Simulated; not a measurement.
# K2GaAgF6: normal modes, part 3 of 3

The task, for K2GaAgF6: relax the cell and get the zone-centre phonons.

DFT PBEsol, scalar-relativistic, plane waves, PAW. The steps go on from the part before.

## 4. The reference: the undisturbed cell on the scan's mesh

The input, input.yaml:

```yaml
crystal:
  lattice:
    - [0.0, 4.2578773968, 4.2578773968]
    - [4.2578773968, 0.0, 4.2578773968]
    - [4.2578773968, 4.2578773968, 0.0]
  atoms:
    - { symbol: K, position: [0.25, 0.25, 0.25] }
    - { symbol: K, position: [0.75, 0.75, 0.75] }
    - { symbol: Ga, position: [0.0, 0.0, 0.0] }
    - { symbol: Ag, position: [0.5, 0.5, 0.5] }
    - { symbol: F, position: [0.2230788701, 0.2230788701, 0.7769211299] }
    - { symbol: F, position: [0.2230788701, 0.7769211299, 0.7769211299] }
    - { symbol: F, position: [0.7769211299, 0.7769211299, 0.2230788701] }
    - { symbol: F, position: [0.2230788701, 0.7769211299, 0.2230788701] }
    - { symbol: F, position: [0.7769211299, 0.2230788701, 0.7769211299] }
    - { symbol: F, position: [0.7769211299, 0.2230788701, 0.2230788701] }
basis:
  ecutwfc: 420
kpoints:
  mp_grid: { grid: [6, 6, 6] }
hamiltonian:
  xc: pbesol
scf:
  occupations: { method: gaussian, width: 0.05 }
output:
  forces: true
  stress: true
  eigenvalues: true
```

The run is started by

```sh
> dft run input.yaml --threads 2 --pin off --max-ram 5120MiB --backend cpu --events-out ev --progress --plain --runs-dir out
```

The program printed:

```text
Warning: RAYON_NUM_THREADS=2 ignored (pool sized by the plan → 2); use --threads N
Engine: dft, x86_64-unknown-linux-gnu
Pseudopotentials: kind: paw
Pseudopotential: K, paw, valence charge 9, recommended cutoff 420 eV (normal), K.paw
Pseudopotential: Ga, paw, valence charge 13, recommended cutoff 420 eV (normal), Ga.paw
Pseudopotential: Ag, paw, valence charge 19, recommended cutoff 420 eV (normal), Ag.paw
Pseudopotential: F, paw, valence charge 7, recommended cutoff 420 eV (normal), F.paw
Functional definition: PBEsol
  exchange = pbesol_x
  correlation = pbesol_c
Crystal: 10 atoms, lattice volume = 154.387 Å³
Basis set: ecut = 420 eV, 2975 PW (Γ), exchange–correlation on 90×90×90 points (8 copies of the dense FFT grid, shifted against one another)
Bands: 56, of which v1, the nominal top of the filled ones, is band 46 counted from 1 (45 counted from 0)
Symmetry: 48 space group operations
Space group: Fm-3m (ITA 225), of the structure as read, at distance tolerance 5.4e-5 Å
k-points: 16 of 216
Non-local potential: K, projectors of the file, l = 0: 3, l = 1: 2, l = 2: 2
Non-local potential: Ga, projectors of the file, l = 0: 2, l = 1: 2, l = 2: 3, l = 3: 1
Non-local potential: Ag, projectors of the file, l = 0: 3, l = 1: 2, l = 2: 2, l = 3: 1
Non-local potential: F, projectors of the file, l = 0: 2, l = 1: 2, l = 2: 1
PAW form: soft (Blöchl's): semilocal exchange-correlation on the pseudo side does not see the compensation charge
PAW frozen core: K, regenerated for the run's functional, and the local potential with it (the file was generated under x = pbe(κ = 0.804, μ = 0.2195149727645171), c = pbe(β = 0.06672455060314922))
PAW frozen core: Ga, regenerated for the run's functional, and the local potential with it (the file was generated under x = pbe(κ = 0.804, μ = 0.2195149727645171), c = pbe(β = 0.06672455060314922))
PAW frozen core: Ag, regenerated for the run's functional, and the local potential with it (the file was generated under x = pbe(κ = 0.804, μ = 0.2195149727645171), c = pbe(β = 0.06672455060314922))
PAW frozen core: F, regenerated for the run's functional, and the local potential with it (the file was generated under x = pbe(κ = 0.804, μ = 0.2195149727645171), c = pbe(β = 0.06672455060314922))
PAW one-centre angular grid: K, 110 points (default); XC on 64 Gauss nodes
PAW one-centre angular grid: Ga, 590 points (default); XC on 64 Gauss nodes
PAW one-centre angular grid: Ag, 590 points (default); XC on 64 Gauss nodes
PAW one-centre angular grid: F, 110 points (default); XC on 64 Gauss nodes
Initial density: superposition of atomic densities (neutral atoms: chi_scale 0, normalization atom), corrected by the library's trained network
Initial wavefunctions: pseudopotential atomic-orbital guess
Functional: x = pbesol(κ = 0.804, μ = 0.12345679012345678), c = pbesol(β = 0.046)
SCF iter   1: F=—  HF=-19107.499751 eV  |F-HF|=—  |Δ(HF+E_count)|=         —  Δρ=1.33e-2  dr2=1.74e-1  ethr=1.77e-3  ⟨swp⟩=6.6  Hψ=3431  notcnv=0  defer=27
preconditioner: auto → Resta (q_TF=auto, 2.503 Å⁻¹)  ε∞=3.6  [insulator: Δε(μ)=2.040 eV  Ē_g=17.066 eV  σ=0.050 eV  W_gap=1.00  n_scr=50 (ndim 8)  ℏωp=27.4 eV  f_vac=0.121  D(μ)=0.00/eV (n_scr^D=0)  ε∞_Penn≈3.6]
SCF iter   2: F=—  HF=-19107.449636 eV  |F-HF|=—  |Δ(HF+E_count)|=   5.01e-2  Δρ=2.57e-3  dr2=3.93e-3  ethr=1.89e-4  ⟨swp⟩=2.4  Hψ=1765  notcnv=0  defer=60
SCF iter   3: F=—  HF=-19107.449047 eV  |F-HF|=—  |Δ(HF+E_count)|=   5.89e-4  Δρ=9.89e-4  dr2=1.06e-3  ethr=4.28e-6  ⟨swp⟩=2.0  Hψ=1360  notcnv=0  defer=28
automatic band count: iteration 3 solves 54 bands in place of 56: the levels show a gap, and the empty bands left out lie too high to hold charge; the band table lists the bands solved (type scf.n_extra_bands for more)
SCF iter   4: F=—  HF=-19107.449076 eV  |F-HF|=—  |Δ(HF+E_count)|=   2.91e-5  Δρ=3.74e-4  dr2=1.50e-4  ethr=1.16e-6  ⟨swp⟩=2.0  Hψ=1348  notcnv=0  defer=28
SCF iter   5: F=—  HF=-19107.449034 eV  |F-HF|=—  |Δ(HF+E_count)|=   4.24e-5  Δρ=8.83e-5  dr2=1.22e-5  ethr=1.63e-7  ⟨swp⟩=2.0  Hψ=1556  notcnv=0  defer=28
SCF iter   6: F=—  HF=-19107.449178 eV  |F-HF|=—  |Δ(HF+E_count)|=   1.45e-4  Δρ=3.29e-5  dr2=1.56e-6  ethr=1.33e-8  ⟨swp⟩=2.0  Hψ=1572  notcnv=0  defer=28
SCF iter   7: F=—  HF=-19107.449179 eV  |F-HF|=—  |Δ(HF+E_count)|=   4.47e-7  Δρ=9.78e-6  dr2=1.36e-7  ethr=1.70e-9  ⟨swp⟩=2.0  Hψ=1556  notcnv=0  defer=28
SCF iter   8: F=-19107.449179 eV  HF=-19107.449179 eV  |F-HF|=5.74e-9  |Δ(HF+E_count)|=   1.36e-7  Δρ=2.05e-6  dr2=5.06e-9  ethr=1.09e-10  ⟨swp⟩=9.2  Hψ=3556  notcnv=0
SCF 1 converged in 8 iterations: F = -19107.449179 eV  dr2 = 5.06e-9
SCF converged after 8 iterations
Free energy (F): -19107.449179 eV
Harris-Foulkes:  -19107.449179 eV  (|F-HF|=5.74e-9)
Internal energy: -19107.449179 eV  (E = F + TS)
E sigma→0 (E₀):  -19107.449179 eV
Fermi energy:    6.049248 eV
--- Per-component energies (eV) ---
  E_band       = -842.393353
  E_kinetic    = 2389.344264
  E_local      = -10369.931337  (includes V_loc(G=0)·N_el)
  E_nonlocal   = 994.965765
  E_hartree    = 4335.149886
  E_xc         = -986.434410
  E_vxc        = -1222.752021  (∫ρ·V_xc dr)
  E_paw        = -8486.626351  (= ΣΔE_a)
  E_vpaw       = -1304.328334  (= ΣTr[D̂ρ^β])
  E_aug_tail   = 0.012262  (compensation charges beyond the density's cutoff)
  E_ewald      = -6985.585400
  E_core_change = 1.656143  (= ΣΔE_core)
  E_smearing   = -0.000000  (= −TS)
  E_closure    = -0.000000  (closes the sum)
  Σ components = -19107.449179   (vs F -19107.449179, Δ=0.00e0)
--- Forces (eV/Å), atoms counted from 1 ---
  atom   1  K      0.00000000     0.00000000    -0.00000000
  atom   2  K     -0.00000000     0.00000000     0.00000000
  atom   3  Ga     0.00000000     0.00000000     0.00000000
  atom   4  Ag     0.00000000    -0.00000000    -0.00000000
  atom   5  F     -0.00000000    -0.00000000    -0.00025398
  atom   6  F      0.00025398     0.00000000     0.00000000
  atom   7  F      0.00000000    -0.00000000     0.00025398
  atom   8  F      0.00000000    -0.00025398    -0.00000000
  atom   9  F     -0.00000000     0.00025398     0.00000000
  atom  10  F     -0.00025398    -0.00000000    -0.00000000
  max |Σ_I F_I| component: 2.06e-18 eV/Å
--- Stress (GPa, compression-positive) ---
       -0.030487      -0.000000       0.000000
       -0.000000      -0.030487       0.000000
       -0.000000      -0.000000      -0.030487
  P = ⅓ Tr σ = -0.0305 GPa (-0.305 kbar)
--- Band table (eV; the first three rows and the last of 16) ---
  k-point 0: bands = ["-83.5888", "-47.1786", "-47.1786", "-47.1786", "-23.4914", "-23.4690", "-17.8030", "-17.2111", "-17.2111", "-17.2111", "-17.1249", "-17.1249", "-8.3478", "-8.3478", "-8.3478", "-8.2923", "-8.2923", "-7.1057", "-7.1057", "-7.1057", "-7.0246", "-7.0246", "-7.0246", "-2.6474", "-0.4045", "-0.4045", "-0.4045", "0.7403", "0.7403", "0.7403", "0.9816", "0.9816", "1.7766", "1.7766", "1.7766", "1.8560", "1.8560", "1.8560", "2.3452", "2.3452", "2.3452", "3.8872", "3.8872", "3.8872", "5.0118", "5.0118", "7.0817", "11.7593", "11.7593", "11.7593", "12.2060", "12.2060", "12.4073", "13.3297"]
  k-point 1: bands = ["-83.5888", "-47.1786", "-47.1786", "-47.1786", "-23.4895", "-23.4702", "-17.7936", "-17.2268", "-17.2097", "-17.2097", "-17.1269", "-17.1269", "-8.3469", "-8.3469", "-8.3455", "-8.2927", "-8.2927", "-7.0970", "-7.0970", "-7.0888", "-7.0260", "-7.0260", "-7.0168", "-2.5671", "-0.4969", "-0.4316", "-0.4316", "0.7357", "0.7822", "0.7822", "1.0614", "1.0614", "1.6686", "1.6970", "1.6970", "1.7990", "1.8498", "1.8498", "2.2980", "2.2980", "2.3201", "3.8976", "3.9066", "3.9066", "4.9380", "4.9380", "7.4295", "11.3908", "11.9466", "11.9466", "12.3677", "12.3677", "12.4762", "13.7192"]
  k-point 2: bands = ["-83.5888", "-47.1786", "-47.1786", "-47.1786", "-23.4846", "-23.4735", "-17.7729", "-17.2599", "-17.2068", "-17.2068", "-17.1311", "-17.1311", "-8.3451", "-8.3451", "-8.3413", "-8.2932", "-8.2932", "-7.0751", "-7.0751", "-7.0497", "-7.0332", "-7.0332", "-7.0059", "-2.3804", "-0.7052", "-0.4799", "-0.4799", "0.7608", "0.8984", "0.8984", "1.2388", "1.2388", "1.2907", "1.5104", "1.5104", "1.8009", "1.8009", "1.8520", "2.2201", "2.2201", "2.2621", "3.9142", "3.9399", "3.9399", "4.7931", "4.7931", "8.2922", "10.5610", "12.3339", "12.3339", "12.6754", "12.8281", "12.8281", "13.7138"]
  k-point 15: bands = ["-83.5888", "-47.1786", "-47.1786", "-47.1786", "-23.4800", "-23.4764", "-17.7605", "-17.2445", "-17.2175", "-17.2149", "-17.1602", "-17.1261", "-8.3413", "-8.3409", "-8.3402", "-8.3105", "-8.2929", "-7.0696", "-7.0580", "-7.0511", "-7.0184", "-6.9942", "-6.9857", "-2.3533", "-0.5606", "-0.2926", "-0.2228", "0.6140", "0.8173", "0.9005", "1.1622", "1.1664", "1.4192", "1.5312", "1.5475", "1.5520", "1.6724", "1.7253", "1.7358", "2.0038", "2.2551", "3.9296", "4.0049", "4.0458", "4.4209", "4.8812", "9.6372", "10.8570", "11.3132", "11.9846", "13.0780", "13.0901", "13.3453", "14.2487"]
```

Wall time 2.4 s (2 threads of Intel Xeon 6975P-C (Granite Rapids), shared host); peak memory 0.55 GiB.

Reference values: F = -19107.4492 eV; pressure -0.03 GPa; largest force 0.000 eV/Å; gap on the mesh 2.07 eV.

## 5. Harmonic modes of this cell

Edit input.yaml of step 4 so:

```diff
@@ -25,4 +25,8 @@
 output:
-  forces: true
-  stress: true
   eigenvalues: true
+phonons:
+  method: fd
+  supercell: [1, 1, 1]
+  amplitude: 0.02
+  eigenvectors: true
+  dielectric: false
```

The run is started by

```sh
> dft run input.yaml --threads 2 --pin off --max-ram 5120MiB --backend cpu --events-out ev --progress --plain --runs-dir out
```

The program printed, shortened:

```text
Warning: RAYON_NUM_THREADS=2 ignored (pool sized by the plan → 2); use --threads N
[...]
Pseudopotentials: kind: paw
Pseudopotential: K, paw, valence charge 9, recommended cutoff 420 eV (normal), K.paw
Pseudopotential: Ga, paw, valence charge 13, recommended cutoff 420 eV (normal), Ga.paw
Pseudopotential: Ag, paw, valence charge 19, recommended cutoff 420 eV (normal), Ag.paw
Pseudopotential: F, paw, valence charge 7, recommended cutoff 420 eV (normal), F.paw
[...]
  ASR residual per site (eV/Å²): 2.78e-4 2.78e-4 1.27e-4 8.66e-5 1.30e-4 1.30e-4 1.30e-4 1.30e-4 1.30e-4 1.30e-4
  Γ frequencies (cm⁻¹): -82.94 -82.94 -82.94 0.00 0.00 0.00 58.21 58.21 58.21 74.93 74.93 74.93 114.49 114.49 114.49 127.32 127.32 127.32 236.68 236.68 236.68 260.91 260.91 260.91 347.66 347.66 476.74 476.74 476.74 536.70
  density of states and harmonic sums: on the 13×13×13 q-mesh, interpolated from the force constants of a 1×1×1 supercell (no non-analytic term)
  largest difference from the sums on the solved wave vectors: F 5.95e-1 eV, S 7.97e-4 and C_V 2.02e-4 eV/K
[...]
```

It took 44 s on 2 threads of Intel Xeon 6975P-C (Granite Rapids), shared host; peak memory 0.79 GiB.

Wavenumbers in cm⁻¹, from the file of eigenvectors (i: imaginary; no LO–TO term): 1: 83i, 2: 83i, 3: 83i, 4: 0, 5: 0, 6: 0, 7: 58, 8: 58, 9: 58, 10: 75, 11: 75, 12: 75, 13: 114, 14: 114, 15: 114, 16: 127, 17: 127, 18: 127, 19: 237, 20: 237, 21: 237, 22: 261, 23: 261, 24: 261, 25: 348, 26: 348, 27: 477, 28: 477, 29: 477, 30: 537. Three modes near zero are the rigid translations.

## 6. What came out

What follows sums up all 3 parts. Changes of volume or cell count from the first structure of part 1.

| quantity | value |
| --- | --- |
| relaxed cell (conventional) | a = 8.516 Å, b = 8.516 Å, c = 8.516 Å, α = 90.00°, β = 90.00°, γ = 90.00° |
| space group (0.01 Å) | Fm-3m (No. 225) |
| volume | 15.44 Å³/atom |
| formation energy (elements from runs with the same settings, not shown) | -2.41 eV/atom |
| modes | 30 from 83i to 537 cm⁻¹ |

**Reading.** The relaxed volume is 5.7 % smaller than at the start. 3 modes are unstable at this geometry, the strongest at 83i cm⁻¹.
